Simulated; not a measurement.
**TiSi2: stress in a strained cell**

TiSi2 is deformed so: zz strain of +1 %. What stress and forces result, by LAPW, PAW and all-electron datasets made for the crystal?

Program: an electronic-structure code. Level of theory: DFT PBEsol, scalar-relativistic. These are calculated values, not measurements.

### 1 The system as given

Symmetry: Fddd, No. 70, orthorhombic system. The conventional cell has a = 4.773 Å, b = 8.236 Å, c = 8.523 Å, α = 90.00°, β = 90.00°, γ = 90.00°. Around Ti (site symmetry 222) lie 10 Si at 2.54 to 2.75 Å. Around Si (site symmetry 2) lie 5 Ti at 2.54 to 2.75 Å and 5 Si at 2.54 to 2.75 Å.

Structure file:

```cif
data_structure
_symmetry_space_group_name_H-M 'P 1'
_symmetry_Int_Tables_number 1
_cell_length_a 5.9261
_cell_length_b 4.8842
_cell_length_c 4.7595
_cell_angle_alpha 75.818
_cell_angle_beta 53.042
_cell_angle_gamma 51.140
_cell_volume 83.76
loop_
_atom_site_label
_atom_site_type_symbol
_atom_site_fract_x
_atom_site_fract_y
_atom_site_fract_z
_atom_site_occupancy
Ti1 Ti 0.75000 0.75000 0.75000 1
Ti2 Ti 0.50000 0.50000 0.50000 1
Si1 Si 0.08300 0.41700 0.08300 1
Si2 Si 0.41700 0.08300 0.41700 1
Si3 Si 0.16700 0.83300 0.16700 1
Si4 Si 0.83300 0.16700 0.83300 1
```

Atoms are numbered in the order of the input: Ti1, Ti2, Si3, Si4, Si5, Si6.

### 2 After the deformation

Space group Fddd before, Fddd after.

### 3 LAPW, all electrons

Contents of input.yaml:

```yaml
crystal:
  lattice:
    - [0.0, 4.118, 4.304115]
    - [2.3865, 0.0, 4.304115]
    - [2.3865, 4.118, 0.0]
  atoms:
    - { symbol: Ti, position: [0.75, 0.75, 0.75] }
    - { symbol: Ti, position: [0.5, 0.5, 0.5] }
    - { symbol: Si, position: [0.083, 0.417, 0.083] }
    - { symbol: Si, position: [0.417, 0.083, 0.417] }
    - { symbol: Si, position: [0.167, 0.833, 0.167] }
    - { symbol: Si, position: [0.833, 0.167, 0.833] }
kpoints:
  mp_grid: { grid: [8, 8, 8] }
  band_path:
    path:
      - [0.0, 0.0, 0.0]
      - [0.5, 0.0, 0.5]
      - [1.0, 0.5, 0.5]
      - [0.5, 0.5, 0.0]
      - [0.0, 0.0, 0.0]
      - [0.0, 0.4108225107, 0.4108225107]
      - [1.0, 0.5891774893, 0.5891774893]
      - [1.0, 0.5, 0.5]
      - [0.5, 0.0, 0.5]
    npoints: 5
scf:
  occupations: { method: fermi_dirac, width: 0.08 }
hamiltonian:
  xc: pbesol
  pseudopotentials: { kind: all_electron, lapw: { basis_error: 0.0005 } }
output:
  forces: true
  stress: true
  eigenvalues: true
```

Launch:

```sh
$ dft run input.yaml --threads 2 --pin off --max-ram 8192MiB --backend cpu --events-out ev --progress --plain --runs-dir out
```

The log of the run, shortened:

```text
LAPW: plane waves up to 8.211 Å⁻¹, error target 5.0e-4 eV per atom; small_component_spin mean_spin; Si in spheres of 1.155 Å, 12 of its electrons in bands, Dirac shells []; Ti in spheres of 1.399 Å, 12 of its electrons in bands, Dirac shells []
[...]
Pseudopotentials: kind: all_electron
Pseudopotential: Ti, LAPW, valence charge 12, Koelling and Harmon's equation, gaussian nucleus
Pseudopotential: Si, LAPW, valence charge 12, Koelling and Harmon's equation, gaussian nucleus
Functional definition: PBEsol
[...]
Crystal: 6 atoms, lattice volume = 84.598 Å³
Basis set: ecut = 256.88150663374034 eV, 799 PW (Γ), FFT grids on a1−a2, a2, a3, exchange–correlation at level 2
Bands: 44, of which v1, the nominal top of the filled ones, is band 36 counted from 1 (35 counted from 0)
Symmetry: 8 space group operations
Space group: Fddd (ITA 70), of the structure as read, at distance tolerance 4.4e-5 Å
k-points: 95 of 512
[...]
SCF iter   1: F=—  HF=-77931.492360 eV  |F-HF|=—  |Δ(HF+E_count)|=         —  Δρ=2.65e-2  dr2=7.26e-1  ethr=1.01e-3  ⟨swp⟩=2.1  Hψ=28545  notcnv=0
[...]
the basis was enlarged: its passes take 718.7 KiB over the memory plan, 2 of 2 planned eigensolver slots
[...]
SCF iter   8: F=-77931.009461 eV  HF=-77931.009461 eV  |F-HF|=5.35e-8  |Δ(HF+E_count)|=   3.40e-7  Δρ=8.47e-6  dr2=9.01e-8  ethr=1.06e-9  ⟨swp⟩=2.9  Hψ=11989  notcnv=0
[...]
NSCF: frozen V_eff on 41 k-points
SCF converged after 8 iterations
Free energy (F): -77931.009461 eV
[...]
E sigma→0 (E₀):  -77930.987431 eV
Entropy (-TS):   -0.044061 eV (-7.343 meV/atom)
Fermi energy:    13.788550 eV
[...]
--- Forces (eV/Å), atoms counted from 1 ---
  atom   1  Ti     0.00000000     0.00000000     0.00000000
  atom   2  Ti     0.00000000     0.00000000     0.00000000
  atom   3  Si     0.00000000     0.18525989     0.00000000
  atom   4  Si     0.00000000    -0.18525989     0.00000000
  atom   5  Si     0.00000000    -0.18525989     0.00000000
  atom   6  Si     0.00000000     0.18525989     0.00000000
[...]
--- Stress (GPa, compression-positive) ---
       -1.810531       0.000000       0.000000
        0.000000      -2.197489       0.000000
        0.000000       0.000000      -6.178504
  P = ⅓ Tr σ = -3.3955 GPa (-33.955 kbar)
--- Band table (eV; the first three rows and the last of 95) ---
[...]
```

It took 41 s on 2 threads of Arm Neoverse V2, shared host; peak memory 0.88 GiB.

In short: pressure -3.40 GPa; no gap; largest force 0.185 eV/Å.

### 4 Frozen-core PAW

Contents of input.yaml:

```yaml
crystal:
  lattice:
    - [0.0, 4.118, 4.304115]
    - [2.3865, 0.0, 4.304115]
    - [2.3865, 4.118, 0.0]
  atoms:
    - { symbol: Ti, position: [0.75, 0.75, 0.75] }
    - { symbol: Ti, position: [0.5, 0.5, 0.5] }
    - { symbol: Si, position: [0.083, 0.417, 0.083] }
    - { symbol: Si, position: [0.417, 0.083, 0.417] }
    - { symbol: Si, position: [0.167, 0.833, 0.167] }
    - { symbol: Si, position: [0.833, 0.167, 0.833] }
kpoints:
  mp_grid: { grid: [8, 8, 8] }
scf:
  occupations: { method: fermi_dirac, width: 0.08 }
hamiltonian:
  xc: pbesol
  pseudopotentials: { kind: paw }
output:
  forces: true
  stress: true
  eigenvalues: true
  efg: { contact_densities: true }
```

Launch:

```sh
$ dft run input.yaml --threads 2 --pin off --max-ram 8192MiB --backend cpu --events-out ev --progress --plain --runs-dir out
```

The log of the run:

```text
Engine: dft
Pseudopotentials: kind: paw
Pseudopotential: Ti, paw, valence charge 12, recommended cutoff 420 eV (normal)
Pseudopotential: Si, paw, valence charge 4, recommended cutoff 420 eV (normal)
[... 1 set-up line as earlier in the session ...]
  exchange = pbesol_x
  correlation = pbesol_c
Crystal: 6 atoms, lattice volume = 84.598 Å³
Basis set: ecut = 420 eV, 1625 PW (Γ), exchange–correlation on 80×72×64 points (8 copies of the dense FFT grid, shifted against one another)
Bands: 26, of which v1, the nominal top of the filled ones, is band 20 counted from 1 (19 counted from 0)
[... 2 set-up lines as earlier in the session ...]
k-points: 95 of 512
Non-local potential: Ti, projectors of the file, l = 0: 3, l = 1: 2, l = 2: 3, l = 3: 1
Non-local potential: Si, projectors of the file, l = 0: 2, l = 1: 2, l = 2: 2
PAW form: soft (Blöchl's): semilocal exchange-correlation on the pseudo side does not see the compensation charge
PAW frozen core: Ti, regenerated for the run's functional, and the local potential with it (the file was generated under x = pbe(κ = 0.804, μ = 0.2195149727645171), c = pbe(β = 0.06672455060314922))
PAW frozen core: Si, regenerated for the run's functional, and the local potential with it (the file was generated under x = pbe(κ = 0.804, μ = 0.2195149727645171), c = pbe(β = 0.06672455060314922))
PAW one-centre angular grid: Ti, 590 points (default); XC on 64 Gauss nodes
PAW one-centre angular grid: Si, 110 points (default); XC on 64 Gauss nodes
Initial density: superposition of atomic densities (neutral atoms: chi_scale 0, normalization atom), corrected by the library's trained network
Initial wavefunctions: pseudopotential atomic-orbital guess
Functional: x = pbesol(κ = 0.804, μ = 0.12345679012345678), c = pbesol(β = 0.046)
SCF iter   1: F=—  HF=-7437.784305 eV  |F-HF|=—  |Δ(HF+E_count)|=         —  Δρ=4.00e-3  dr2=2.03e-2  ethr=1.77e-3  ⟨swp⟩=6.1  Hψ=12330  notcnv=0  defer=2
preconditioner: auto → Kerker (q_TF=auto, 2.408 Å⁻¹)  [metal: Δε(μ)=0.028 eV  Ē_g=6.338 eV  σ=0.080 eV  W_gap=0.09  n_scr=16 (ndim 8)  ℏωp=19.8 eV  f_vac=0.000  D(μ)=2.07/eV (n_scr^D=12)]
SCF iter   2: F=—  HF=-7437.780921 eV  |F-HF|=—  |Δ(HF+E_count)|=   3.38e-3  Δρ=2.37e-3  dr2=6.87e-3  ethr=5.08e-5  ⟨swp⟩=1.0  Hψ=3234  notcnv=0
SCF iter   3: F=—  HF=-7437.779291 eV  |F-HF|=—  |Δ(HF+E_count)|=   1.63e-3  Δρ=2.44e-4  dr2=6.16e-5  ethr=1.72e-5  ⟨swp⟩=2.2  Hψ=3554  notcnv=0
SCF iter   4: F=—  HF=-7437.779280 eV  |F-HF|=—  |Δ(HF+E_count)|=   1.18e-5  Δρ=9.61e-5  dr2=8.32e-6  ethr=1.54e-7  ⟨swp⟩=2.3  Hψ=3926  notcnv=0
SCF iter   5: F=—  HF=-7437.779278 eV  |F-HF|=—  |Δ(HF+E_count)|=   1.47e-6  Δρ=2.20e-5  dr2=2.73e-7  ethr=2.08e-8  ⟨swp⟩=2.7  Hψ=4125  notcnv=0
SCF iter   6: F=-7437.779278 eV  HF=-7437.779278 eV  |F-HF|=8.04e-9  |Δ(HF+E_count)|=   2.07e-8  Δρ=3.53e-6  dr2=1.14e-8  ethr=2.50e-10  ⟨swp⟩=5.9  Hψ=10101  notcnv=0
SCF 1 converged in 6 iterations: F = -7437.779278 eV  dr2 = 1.14e-8
SCF converged after 6 iterations
Free energy (F): -7437.779278 eV
Harris-Foulkes:  -7437.779278 eV  (|F-HF|=8.04e-9)
Internal energy: -7437.735201 eV  (E = F + TS)
E sigma→0 (E₀):  -7437.757239 eV
Entropy (-TS):   -0.044078 eV (-7.346 meV/atom)
Fermi energy:    12.447691 eV
--- Per-component energies (eV) ---
  E_band       = -218.814998
  E_kinetic    = 718.165371
  E_local      = -2039.456538  (includes V_loc(G=0)·N_el)
  E_nonlocal   = 119.608924
  E_hartree    = 887.363041
  E_xc         = -420.062533
  E_vxc        = -440.811567  (∫ρ·V_xc dr)
  E_paw        = -4040.442152  (= ΣΔE_a)
  E_vpaw       = -351.042706  (= ΣTr[D̂ρ^β])
  E_aug_tail   = 0.000234  (compensation charges beyond the density's cutoff)
  E_ewald      = -2663.316558
  E_core_change = 0.405011  (= ΣΔE_core)
  E_smearing   = -0.044078  (= −TS)
  E_closure    = 0.000000  (closes the sum)
  Σ components = -7437.779278   (vs F -7437.779278, Δ=0.00e0)
--- Forces (eV/Å), atoms counted from 1 ---
  atom   1  Ti    -0.00000000     0.00000000     0.00000000
  atom   2  Ti     0.00000000     0.00000000     0.00000000
  atom   3  Si     0.00000000     0.18561620     0.00000000
  atom   4  Si     0.00000000    -0.18561620     0.00000000
  atom   5  Si     0.00000000    -0.18561620     0.00000000
  atom   6  Si     0.00000000     0.18561620     0.00000000
  max |Σ_I F_I| component: 5.55e-17 eV/Å
--- Stress (GPa, compression-positive) ---
       -1.822190       0.000000       0.000000
        0.000000      -2.204422       0.000000
        0.000000       0.000000      -6.167462
  P = ⅓ Tr σ = -3.3980 GPa (-33.980 kbar)
--- PAW observables at the nuclei: V_zz in 10²¹ V/m², potentials from the cell's mean, atoms counted from 1 ---
  atom   1  Ti V_zz =    +0.816743   η = 0.2274   by run symmetry: allowed
            electrostatic potential = -2531.483782 V   contact ρ = 56635.655564 e/Å³
  atom   2  Ti V_zz =    +0.816743   η = 0.2274   by run symmetry: allowed
            electrostatic potential = -2531.483782 V   contact ρ = 56635.655564 e/Å³
  atom   3  Si V_zz =    -3.215740   η = 0.3274   by run symmetry: allowed
            electrostatic potential = -1364.392385 V   contact ρ = 12763.665887 e/Å³
  atom   4  Si V_zz =    -3.215740   η = 0.3274   by run symmetry: allowed
            electrostatic potential = -1364.392385 V   contact ρ = 12763.665887 e/Å³
  atom   5  Si V_zz =    -3.215740   η = 0.3274   by run symmetry: allowed
            electrostatic potential = -1364.392385 V   contact ρ = 12763.665887 e/Å³
  atom   6  Si V_zz =    -3.215740   η = 0.3274   by run symmetry: allowed
            electrostatic potential = -1364.392385 V   contact ρ = 12763.665887 e/Å³
--- Band table (eV; the first three rows and the last of 95) ---
  k-point 0: bands = ["-43.5747", "-43.5468", "-20.0790", "-20.0474", "-19.9763", "-19.9618", "-19.9528", "-19.9371", "-0.0699", "5.5569", "6.8194", "7.1095", "7.6448", "8.6135", "8.6983", "9.7522", "10.1746", "10.5667", "10.7757", "10.9781", "11.5113", "14.4109", "15.6530", "15.6532", "15.7199", "15.8756"]
  k-point 1: bands = ["-43.5738", "-43.5476", "-20.0780", "-20.0474", "-19.9809", "-19.9619", "-19.9514", "-19.9372", "0.0954", "5.3950", "6.1325", "6.9334", "7.9109", "8.6398", "9.0040", "9.7868", "10.1248", "10.5052", "11.0480", "11.2425", "11.4897", "14.2458", "15.3919", "15.5033", "15.6460", "15.8064"]
  k-point 2: bands = ["-43.5716", "-43.5497", "-20.0766", "-20.0457", "-19.9930", "-19.9611", "-19.9491", "-19.9369", "0.5766", "4.9353", "5.1247", "6.7372", "7.7289", "8.5072", "9.4312", "9.6665", "10.6627", "11.0457", "11.2415", "11.4536", "12.0797", "13.8076", "15.0609", "15.1149", "15.3112", "15.3807"]
  k-point 94: bands = ["-43.5606", "-43.5606", "-20.0243", "-20.0243", "-20.0205", "-20.0205", "-19.9377", "-19.9377", "1.8307", "1.8307", "7.5170", "7.5170", "7.6059", "7.6059", "9.4336", "9.4336", "10.8832", "10.8832", "11.4199", "11.4199", "13.1475", "13.1475", "15.6586", "15.6586", "15.8339", "15.8339"]
```

Run time: 5.5 s. Hardware: 2 threads of Arm Neoverse V2, shared host; peak memory 0.5 GiB.

This run gives: pressure -3.40 GPa; no gap; largest force 0.186 eV/Å; Vzz Ti1 0.82 (η = 0.23), Si3 -3.22 (η = 0.33) (10²¹ V/m²).

(Continued in part 2 of 2.)
